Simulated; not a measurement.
# GaP: energy landscapes, part 2 of 2

Aim: for GaP, get the zone-centre phonons and freeze in mode 4 at growing amplitude.

DFT PBE, scalar-relativistic, plane waves, PAW. Earlier steps stand in the parts before.

### 9 At x = -0.150 Å

Input file input.yaml:

```yaml
crystal:
  lattice:
    - [3.8810974678, 0.0, 0.0]
    - [-1.9405487339, 3.3611290017, 0.0]
    - [0.0, 0.0, 6.3938253981]
  atoms:
    - { symbol: Ga, position: [0.6235594625, 0.3017766697, 0.4999503393] }
    - { symbol: Ga, position: [0.3764405375, 0.6982233303, 0.9999503393] }
    - { symbol: P, position: [0.7052156901, 0.3615531771, 0.8740496607] }
    - { symbol: P, position: [0.2947843099, 0.6384468229, 0.3740496607] }
basis:
  ecutwfc: 420
kpoints:
  mp_grid: { grid: [12, 12, 4] }
hamiltonian:
  xc: pbe
scf:
  occupations: { method: gaussian, width: 0.05 }
output:
  forces: true
  stress: true
  eigenvalues: true
```

Command:

```bash
> dft run input.yaml --threads 2 --pin off --max-ram 5120MiB --backend cpu --events-out ev --progress --plain --runs-dir out
```

The program printed (excerpt; [...] marks lines left out):

```text
Warning: RAYON_NUM_THREADS=2 ignored (pool sized by the plan → 2); use --threads N
[...]
Pseudopotentials: kind: paw
Pseudopotential: Ga, paw, valence charge 13, recommended cutoff 420 eV (normal), Ga.paw
Pseudopotential: P, paw, valence charge 5, recommended cutoff 420 eV (normal), P.paw
Functional definition: PBE
[...]
Crystal: 4 atoms, lattice volume = 83.407 Å³
Basis set: ecut = 420 eV, 1665 PW (Γ), exchange–correlation on 54×54×90 points (8 copies of the dense FFT grid, shifted against one another)
Bands: 22, of which v1, the nominal top of the filled ones, is band 18 counted from 1 (17 counted from 0)
Symmetry: 2 space group operations
Space group: P21 (ITA 4), of the structure as read, at distance tolerance 4.4e-5 Å
k-points: 222 of 576 (time reversal used)
[...]
SCF iter   1: F=—  HF=-9079.038928 eV  |F-HF|=—  |Δ(HF+E_count)|=         —  Δρ=1.39e-3  dr2=2.39e-3  ethr=1.77e-3  ⟨swp⟩=6.1  Hψ=24581  notcnv=0
[...]
SCF iter   6: F=-9079.035862 eV  HF=-9079.035862 eV  |F-HF|=3.12e-8  |Δ(HF+E_count)|=   2.56e-6  Δρ=8.88e-6  dr2=5.70e-8  ethr=2.78e-10  ⟨swp⟩=5.5  Hψ=26448  notcnv=0
[...]
SCF converged after 6 iterations
Free energy (F): -9079.035862 eV
[...]
E sigma→0 (E₀):  -9079.035862 eV
Fermi energy:    7.503417 eV
[...]
--- Forces (eV/Å), atoms counted from 1 ---
  atom   1  Ga     0.14780127     0.16632526     0.07667257
  atom   2  Ga    -0.14780127    -0.16632526     0.07667257
  atom   3  P     -0.07475829    -0.07173659    -0.07669000
  atom   4  P      0.07475829     0.07173659    -0.07669000
[...]
--- Stress (GPa, compression-positive) ---
        0.239651       0.097446       0.000000
        0.097446      -0.252954      -0.000000
        0.000000      -0.000000      -0.554050
  P = ⅓ Tr σ = -0.1891 GPa (-1.891 kbar)
--- Band table (eV; the first three rows and the last of 222) ---
[... band rows left out ...]
[...]
```

Run time: 42 s. Hardware: 2 threads of Intel Xeon at 2.50GHz (Skylake/Cascade Lake), shared host; peak memory 0.6 GiB.

### 10 x = 0.075 Å

Input file input.yaml:

```yaml
crystal:
  lattice:
    - [3.8810974678, 0.0, 0.0]
    - [-1.9405487339, 3.3611290017, 0.0]
    - [0.0, 0.0, 6.3938253981]
  atoms:
    - { symbol: Ga, position: [0.6882202687, 0.3491116651, 0.4999503393] }
    - { symbol: Ga, position: [0.3117797313, 0.6508883349, 0.9999503393] }
    - { symbol: P, position: [0.6473921549, 0.3192234115, 0.8740496607] }
    - { symbol: P, position: [0.3526078451, 0.6807765885, 0.3740496607] }
basis:
  ecutwfc: 420
kpoints:
  mp_grid: { grid: [12, 12, 4] }
hamiltonian:
  xc: pbe
scf:
  occupations: { method: gaussian, width: 0.05 }
output:
  forces: true
  stress: true
  eigenvalues: true
```

Command:

```bash
> dft run input.yaml --threads 2 --pin off --max-ram 5120MiB --backend cpu --events-out ev --progress --plain --runs-dir out
```

The program printed (excerpt; [...] marks lines left out):

```text
Warning: RAYON_NUM_THREADS=2 ignored (pool sized by the plan → 2); use --threads N
[...]
[... 4 set-up lines as earlier in the session ...]
[...]
Crystal: 4 atoms, lattice volume = 83.407 Å³
Basis set: ecut = 420 eV, 1665 PW (Γ), exchange–correlation on 54×54×90 points (8 copies of the dense FFT grid, shifted against one another)
Bands: 22, of which v1, the nominal top of the filled ones, is band 18 counted from 1 (17 counted from 0)
[... 2 set-up lines as earlier in the session ...]
k-points: 222 of 576 (time reversal used)
[...]
SCF iter   1: F=—  HF=-9079.073690 eV  |F-HF|=—  |Δ(HF+E_count)|=         —  Δρ=1.41e-3  dr2=2.55e-3  ethr=1.77e-3  ⟨swp⟩=6.1  Hψ=24610  notcnv=0
[...]
SCF iter   6: F=-9079.070613 eV  HF=-9079.070613 eV  |F-HF|=6.14e-8  |Δ(HF+E_count)|=   2.44e-6  Δρ=9.90e-6  dr2=5.17e-8  ethr=2.78e-10  ⟨swp⟩=5.0  Hψ=26439  notcnv=0
[...]
SCF converged after 6 iterations
Free energy (F): -9079.070613 eV
[...]
E sigma→0 (E₀):  -9079.070613 eV
Fermi energy:    7.483204 eV
[...]
--- Forces (eV/Å), atoms counted from 1 ---
  atom   1  Ga    -0.08622366    -0.08152989     0.01992108
  atom   2  Ga     0.08622366     0.08152989     0.01992108
  atom   3  P      0.03249366     0.03314423    -0.01993021
  atom   4  P     -0.03249366    -0.03314423    -0.01993021
[...]
--- Stress (GPa, compression-positive) ---
       -0.096263      -0.158532       0.000000
       -0.158532       0.146801      -0.000000
        0.000000      -0.000000      -0.109091
  P = ⅓ Tr σ = -0.0195 GPa (-0.195 kbar)
--- Band table (eV; the first three rows and the last of 222) ---
[... band rows left out ...]
[...]
```

It took 36 s on 2 threads of Intel Xeon at 2.50GHz (Skylake/Cascade Lake), shared host; peak memory 0.59 GiB.

### 11 At x = 0.300 Å

Input file input.yaml:

```yaml
crystal:
  lattice:
    - [3.8810974678, 0.0, 0.0]
    - [-1.9405487339, 3.3611290017, 0.0]
    - [0.0, 0.0, 6.3938253981]
  atoms:
    - { symbol: Ga, position: [0.7528810749, 0.3964466605, 0.4999503393] }
    - { symbol: Ga, position: [0.2471189251, 0.6035533395, 0.9999503393] }
    - { symbol: P, position: [0.5895686197, 0.2768936458, 0.8740496607] }
    - { symbol: P, position: [0.4104313803, 0.7231063542, 0.3740496607] }
basis:
  ecutwfc: 420
kpoints:
  mp_grid: { grid: [12, 12, 4] }
hamiltonian:
  xc: pbe
scf:
  occupations: { method: gaussian, width: 0.05 }
output:
  forces: true
  stress: true
  eigenvalues: true
```

Command:

```bash
> dft run input.yaml --threads 2 --pin off --max-ram 5120MiB --backend cpu --events-out ev --progress --plain --runs-dir out
```

The program printed (excerpt; [...] marks lines left out):

```text
Warning: RAYON_NUM_THREADS=2 ignored (pool sized by the plan → 2); use --threads N
[...]
[... 4 set-up lines as earlier in the session ...]
[...]
Crystal: 4 atoms, lattice volume = 83.407 Å³
Basis set: ecut = 420 eV, 1665 PW (Γ), exchange–correlation on 54×54×90 points (8 copies of the dense FFT grid, shifted against one another)
Bands: 22, of which v1, the nominal top of the filled ones, is band 18 counted from 1 (17 counted from 0)
[... 2 set-up lines as earlier in the session ...]
k-points: 222 of 576 (time reversal used)
[...]
SCF iter   1: F=—  HF=-9078.875613 eV  |F-HF|=—  |Δ(HF+E_count)|=         —  Δρ=1.35e-3  dr2=2.20e-3  ethr=1.77e-3  ⟨swp⟩=6.1  Hψ=24604  notcnv=0
[...]
SCF iter   6: F=-9078.872656 eV  HF=-9078.872656 eV  |F-HF|=1.00e-7  |Δ(HF+E_count)|=   1.45e-6  Δρ=9.73e-6  dr2=8.22e-8  ethr=2.78e-10  ⟨swp⟩=5.4  Hψ=27082  notcnv=0
[...]
SCF converged after 6 iterations
Free energy (F): -9078.872656 eV
[...]
E sigma→0 (E₀):  -9078.872656 eV
Fermi energy:    7.541943 eV
[...]
--- Forces (eV/Å), atoms counted from 1 ---
  atom   1  Ga    -0.41992478    -0.34932661     0.24376108
  atom   2  Ga     0.41992478     0.34932661     0.24376108
  atom   3  P      0.15258832     0.17058531    -0.24378520
  atom   4  P     -0.15258832    -0.17058531    -0.24378520
[...]
--- Stress (GPa, compression-positive) ---
       -0.746215      -1.101619       0.000000
       -1.101619       0.262167      -0.000000
        0.000000      -0.000000      -1.691318
  P = ⅓ Tr σ = -0.7251 GPa (-7.251 kbar)
--- Band table (eV; the first three rows and the last of 222) ---
[... band rows left out ...]
[...]
```

It took 37 s on 2 threads of Intel Xeon at 2.50GHz (Skylake/Cascade Lake), shared host; peak memory 0.59 GiB.

### 12 The same system, input altered

input.yaml, as its differences from that of step 11:

```diff
@@ -17,6 +17,7 @@
 scf:
-  occupations: { method: gaussian, width: 0.05 }
+  occupations: { method: fixed }
+  max_iter: 75
 output:
   forces: true
+  eigenvalues: true
   stress: true
-  eigenvalues: true
```

Command:

```bash
> dft run input.yaml --threads 2 --pin off --max-ram 5120MiB --backend cpu --events-out ev --progress --plain --runs-dir out
```

The program printed (excerpt; [...] marks lines left out):

```text
Warning: RAYON_NUM_THREADS=2 ignored (pool sized by the plan → 2); use --threads N
[...]
[... 4 set-up lines as earlier in the session ...]
[...]
Crystal: 4 atoms, lattice volume = 83.407 Å³
Basis set: ecut = 420 eV, 1665 PW (Γ), exchange–correlation on 54×54×90 points (8 copies of the dense FFT grid, shifted against one another)
Bands: 22, of which v1, the nominal top of the filled ones, is band 18 counted from 1 (17 counted from 0)
[... 2 set-up lines as earlier in the session ...]
k-points: 222 of 576 (time reversal used)
[...]
SCF iter   1: F=—  HF=-9078.875623 eV  |F-HF|=—  |Δ(HF+E_count)|=         —  Δρ=1.35e-3  dr2=2.20e-3  ethr=1.77e-3  ⟨swp⟩=5.2  Hψ=20461  notcnv=0  defer=435
[...]
SCF iter   6: F=-9078.872656 eV  HF=-9078.872656 eV  |F-HF|=9.47e-8  |Δ(HF+E_count)|=   1.36e-6  Δρ=8.64e-6  dr2=6.87e-8  ethr=2.78e-10  ⟨swp⟩=9.0  Hψ=31551  notcnv=0
[...]
SCF converged after 6 iterations
Free energy (F): -9078.872656 eV
[...]
E sigma→0 (E₀):  -9078.872656 eV
Fermi energy:    6.942231 eV
[...]
--- Forces (eV/Å), atoms counted from 1 ---
  atom   1  Ga    -0.41992494    -0.34932676     0.24376021
  atom   2  Ga     0.41992494     0.34932676     0.24376021
  atom   3  P      0.15258738     0.17058392    -0.24378459
  atom   4  P     -0.15258738    -0.17058392    -0.24378459
[...]
--- Stress (GPa, compression-positive) ---
       -0.746199      -1.101614       0.000000
       -1.101614       0.262175      -0.000000
        0.000000      -0.000000      -1.691271
  P = ⅓ Tr σ = -0.7251 GPa (-7.251 kbar)
--- Band table (eV; the first three rows and the last of 222) ---
[... band rows left out ...]
[...]
```

It took 30 s on 2 threads of Intel Xeon at 2.50GHz (Skylake/Cascade Lake), shared host; peak memory 0.58 GiB.

### 13 Can this result be trusted?

The run converged and reported no error. Convergence says nothing about whether the input makes sense.

Fixed occupations are right only where a gap separates filled from empty bands at every k-point. This system has one (1.20 eV on the mesh), so they are sound here.

The occupations need no remedy; a run with other occupations serves as a check.

```tsv
run	ending	energy change	pressure (GPa)	gap (eV)	force (eV/Å)	cycles	time
step 11	converged	0	-0.7	1.20	0.60	6	37 s
altered	converged	0.0 meV/atom (σ→0)	-0.7	1.20	0.60	6	30 s
```


### 14 x = -0.225 Å

Input file input.yaml:

```yaml
crystal:
  lattice:
    - [3.8810974678, 0.0, 0.0]
    - [-1.9405487339, 3.3611290017, 0.0]
    - [0.0, 0.0, 6.3938253981]
  atoms:
    - { symbol: Ga, position: [0.6020058605, 0.285998338, 0.4999503393] }
    - { symbol: Ga, position: [0.3979941395, 0.714001662, 0.9999503393] }
    - { symbol: P, position: [0.7244902019, 0.375663099, 0.8740496607] }
    - { symbol: P, position: [0.2755097981, 0.624336901, 0.3740496607] }
basis:
  ecutwfc: 420
kpoints:
  mp_grid: { grid: [12, 12, 4] }
hamiltonian:
  xc: pbe
scf:
  occupations: { method: gaussian, width: 0.05 }
output:
  forces: true
  stress: true
  eigenvalues: true
```

Command:

```bash
> dft run input.yaml --threads 2 --pin off --max-ram 5120MiB --backend cpu --events-out ev --progress --plain --runs-dir out
```

The program printed (excerpt; [...] marks lines left out):

```text
[...]
SCF converged after 6 iterations
Free energy (F): -9078.975728 eV
[...]
E sigma→0 (E₀):  -9078.975728 eV
Fermi energy:    7.522030 eV
[...]
--- Forces (eV/Å), atoms counted from 1 ---
  atom   1  Ga     0.21565524     0.25638982     0.16111748
  atom   2  Ga    -0.21565524    -0.25638982     0.16111748
  atom   3  P     -0.12757259    -0.11934081    -0.16112947
  atom   4  P      0.12757259     0.11934081    -0.16112947
[...]
--- Stress (GPa, compression-positive) ---
        0.304882       0.038236       0.000000
        0.038236      -0.446282      -0.000000
        0.000000      -0.000000      -1.190586
  P = ⅓ Tr σ = -0.4440 GPa (-4.440 kbar)
--- Band table (eV; the first three rows and the last of 222) ---
  k-point 0: bands = ["-7.8366", "-7.7856", "-7.7723", "-7.7719", "-7.7584", "-7.7504", "-7.7034", "-7.6897", "-7.6895", "-7.6725", "-5.5374", "-3.6210", "0.3313", "5.6409", "5.6835", "6.5815", "6.7538", "6.8177", "8.2372", "8.3164", "10.2460", "10.7795"]
[...]
```

It took 38 s on 2 threads of Intel Xeon at 2.50GHz (Skylake/Cascade Lake), shared host; peak memory 0.59 GiB.

### 15 Point x = 0.150 Å

Input file input.yaml:

```yaml
crystal:
  lattice:
    - [3.8810974678, 0.0, 0.0]
    - [-1.9405487339, 3.3611290017, 0.0]
    - [0.0, 0.0, 6.3938253981]
  atoms:
    - { symbol: Ga, position: [0.7097738708, 0.3648899969, 0.4999503393] }
    - { symbol: Ga, position: [0.2902261292, 0.6351100031, 0.9999503393] }
    - { symbol: P, position: [0.6281176432, 0.3051134896, 0.8740496607] }
    - { symbol: P, position: [0.3718823568, 0.6948865104, 0.3740496607] }
basis:
  ecutwfc: 420
kpoints:
  mp_grid: { grid: [12, 12, 4] }
hamiltonian:
  xc: pbe
scf:
  occupations: { method: gaussian, width: 0.05 }
output:
  forces: true
  stress: true
  eigenvalues: true
```

Command:

```bash
> dft run input.yaml --threads 2 --pin off --max-ram 5120MiB --backend cpu --events-out ev --progress --plain --runs-dir out
```

The program printed (excerpt; [...] marks lines left out):

```text
Warning: RAYON_NUM_THREADS=2 ignored (pool sized by the plan → 2); use --threads N
[...]
[... 4 set-up lines as earlier in the session ...]
[...]
Crystal: 4 atoms, lattice volume = 83.407 Å³
Basis set: ecut = 420 eV, 1665 PW (Γ), exchange–correlation on 54×54×90 points (8 copies of the dense FFT grid, shifted against one another)
Bands: 22, of which v1, the nominal top of the filled ones, is band 18 counted from 1 (17 counted from 0)
[... 2 set-up lines as earlier in the session ...]
k-points: 222 of 576 (time reversal used)
[...]
SCF iter   1: F=—  HF=-9079.036704 eV  |F-HF|=—  |Δ(HF+E_count)|=         —  Δρ=1.40e-3  dr2=2.43e-3  ethr=1.77e-3  ⟨swp⟩=6.1  Hψ=24625  notcnv=0
[...]
SCF iter   6: F=-9079.033623 eV  HF=-9079.033623 eV  |F-HF|=3.33e-8  |Δ(HF+E_count)|=   2.59e-6  Δρ=9.06e-6  dr2=5.58e-8  ethr=2.78e-10  ⟨swp⟩=5.4  Hψ=26149  notcnv=0
[...]
SCF converged after 6 iterations
Free energy (F): -9079.033623 eV
[...]
E sigma→0 (E₀):  -9079.033623 eV
Fermi energy:    7.522066 eV
[...]
--- Forces (eV/Å), atoms counted from 1 ---
  atom   1  Ga    -0.18475903    -0.16621004     0.07456442
  atom   2  Ga     0.18475903     0.16621004     0.07456442
  atom   3  P      0.06825573     0.07126852    -0.07458135
  atom   4  P     -0.06825573    -0.07126852    -0.07458135
[...]
--- Stress (GPa, compression-positive) ---
       -0.261971      -0.394709       0.000000
       -0.394709       0.229987      -0.000000
        0.000000      -0.000000      -0.524403
  P = ⅓ Tr σ = -0.1855 GPa (-1.855 kbar)
--- Band table (eV; the first three rows and the last of 222) ---
[... band rows left out ...]
[...]
```

Wall time 36 s (2 threads of Intel Xeon at 2.50GHz (Skylake/Cascade Lake), shared host); peak memory 0.59 GiB.

### 16 x = -0.075 Å

Input file input.yaml:

```yaml
crystal:
  lattice:
    - [3.8810974678, 0.0, 0.0]
    - [-1.9405487339, 3.3611290017, 0.0]
    - [0.0, 0.0, 6.3938253981]
  atoms:
    - { symbol: Ga, position: [0.6451130646, 0.3175550015, 0.4999503393] }
    - { symbol: Ga, position: [0.3548869354, 0.6824449985, 0.9999503393] }
    - { symbol: P, position: [0.6859411784, 0.3474432552, 0.8740496607] }
    - { symbol: P, position: [0.3140588216, 0.6525567448, 0.3740496607] }
basis:
  ecutwfc: 420
kpoints:
  mp_grid: { grid: [12, 12, 4] }
hamiltonian:
  xc: pbe
scf:
  occupations: { method: gaussian, width: 0.05 }
output:
  forces: true
  stress: true
  eigenvalues: true
```

Command:

```bash
> dft run input.yaml --threads 2 --pin off --max-ram 5120MiB --backend cpu --events-out ev --progress --plain --runs-dir out
```

The program printed (excerpt; [...] marks lines left out):

```text
[...]
SCF converged after 6 iterations
Free energy (F): -9079.070904 eV
[...]
E sigma→0 (E₀):  -9079.070904 eV
Fermi energy:    7.477803 eV
[...]
--- Forces (eV/Å), atoms counted from 1 ---
  atom   1  Ga     0.07684294     0.08153567     0.02018499
  atom   2  Ga    -0.07684294    -0.08153567     0.02018499
  atom   3  P     -0.03382686    -0.03317570    -0.02019353
  atom   4  P      0.03382686     0.03317570    -0.02019353
[...]
--- Stress (GPa, compression-positive) ---
        0.148019       0.084555       0.000000
        0.084555      -0.095098      -0.000000
        0.000000      -0.000000      -0.113026
  P = ⅓ Tr σ = -0.0200 GPa (-0.200 kbar)
--- Band table (eV; the first three rows and the last of 222) ---
  k-point 0: bands = ["-7.8456", "-7.7754", "-7.7700", "-7.7697", "-7.7575", "-7.7542", "-7.6947", "-7.6898", "-7.6772", "-7.6714", "-5.5647", "-3.6108", "0.2472", "5.6104", "5.6263", "6.6533", "6.7428", "6.8461", "8.1095", "8.3975", "10.3716", "10.5920"]
[...]
```

It took 34 s on 2 threads of Intel Xeon at 2.50GHz (Skylake/Cascade Lake), shared host; peak memory 0.6 GiB.

### 17 At x = 0.263 Å

Input file input.yaml:

```yaml
crystal:
  lattice:
    - [3.8810974678, 0.0, 0.0]
    - [-1.9405487339, 3.3611290017, 0.0]
    - [0.0, 0.0, 6.3938253981]
  atoms:
    - { symbol: Ga, position: [0.7421042739, 0.3885574946, 0.4999503393] }
    - { symbol: Ga, position: [0.2578957261, 0.6114425054, 0.9999503393] }
    - { symbol: P, position: [0.5992058756, 0.2839486068, 0.8740496607] }
    - { symbol: P, position: [0.4007941244, 0.7160513932, 0.3740496607] }
basis:
  ecutwfc: 420
kpoints:
  mp_grid: { grid: [12, 12, 4] }
hamiltonian:
  xc: pbe
scf:
  occupations: { method: gaussian, width: 0.05 }
output:
  forces: true
  stress: true
  eigenvalues: true
```

Command:

```bash
> dft run input.yaml --threads 2 --pin off --max-ram 5120MiB --backend cpu --events-out ev --progress --plain --runs-dir out
```

The program printed (excerpt; [...] marks lines left out):

```text
[...]
SCF converged after 6 iterations
Free energy (F): -9078.924676 eV
[...]
E sigma→0 (E₀):  -9078.924676 eV
Fermi energy:    7.567108 eV
[...]
--- Forces (eV/Å), atoms counted from 1 ---
  atom   1  Ga    -0.35706220    -0.30216575     0.19858961
  atom   2  Ga     0.35706220     0.30216575     0.19858961
  atom   3  P      0.13071605     0.14313952    -0.19861086
  atom   4  P     -0.13071605    -0.14313952    -0.19861086
[...]
--- Stress (GPa, compression-positive) ---
       -0.602838      -0.897234       0.000000
       -0.897234       0.275927      -0.000000
        0.000000      -0.000000      -1.401376
  P = ⅓ Tr σ = -0.5761 GPa (-5.761 kbar)
--- Band table (eV; the first three rows and the last of 222) ---
  k-point 0: bands = ["-7.8339", "-7.7891", "-7.7745", "-7.7736", "-7.7682", "-7.7470", "-7.7064", "-7.6922", "-7.6913", "-7.6805", "-5.5260", "-3.6272", "0.3650", "5.6489", "5.7088", "6.4432", "6.7838", "6.9362", "8.2284", "8.2719", "10.1879", "10.7427"]
[...]
```

Wall time 34 s (2 threads of Intel Xeon at 2.50GHz (Skylake/Cascade Lake), shared host); peak memory 0.6 GiB.

### 18 The scan collected

All points in order; energies are free energies above the reference cell:

```tsv
x (Å)	ΔE (meV/cell)	force along the mode (eV/Å)	pressure (GPa)	gap on the mesh (eV)
-0.300	194.5	1.364	-0.7	1.29
-0.225	106.7	0.980	-0.4	1.41
-0.150	46.6	0.629	-0.2	1.31
-0.075	11.6	0.309	0.0	1.26
0.000	0.0	0.000	0.0	1.29
0.075	11.9	-0.320	0.0	1.25
0.150	48.9	-0.673	-0.2	1.25
0.225	113.8	-1.067	-0.4	1.27
0.263	157.8	-1.279	-0.6	1.26
0.300	209.8	-1.497	-0.7	1.20
```

### 19 Outcome

The summary covers parts 1 to 2.

```
                                                                             quantity                                                                                             value
                                                                                modes                                                                             12 from 0 to 355 cm⁻¹
                                 harmonic wavenumber of the mode (freezing in a mode)                                                                                           77 cm⁻¹
              the same from the force at an amplitude of 0.075 Å (freezing in a mode)                                                                                           78 cm⁻¹
                          step 6, run with eigensolver.kind davidson (against step 5)                                                                                      0.0 meV/atom
step 8, run with mp_grid.grid [8, 8, 3], xc revpbe, ecutwfc left out (against step 7)  converged; the pressure goes from -0.4 to 1.0 GPa; the gap on the mesh goes from 1.27 to 1.32 eV
         step 12, run with occupations.method fixed, width left out (against step 11)                                                                           converged, 6 SCF cycles
```

Normal modes: the cell is stable against its own zone-centre modes, which says nothing of other wave vectors. Freezing in a mode: the force at the smallest amplitude gives 78 cm⁻¹ against 77 cm⁻¹ from the phonon run, so the curve is close to a parabola there. The undisturbed cell stays the lowest of the sampled points. The gap on the mesh stays between 1.20 and 1.41 eV.
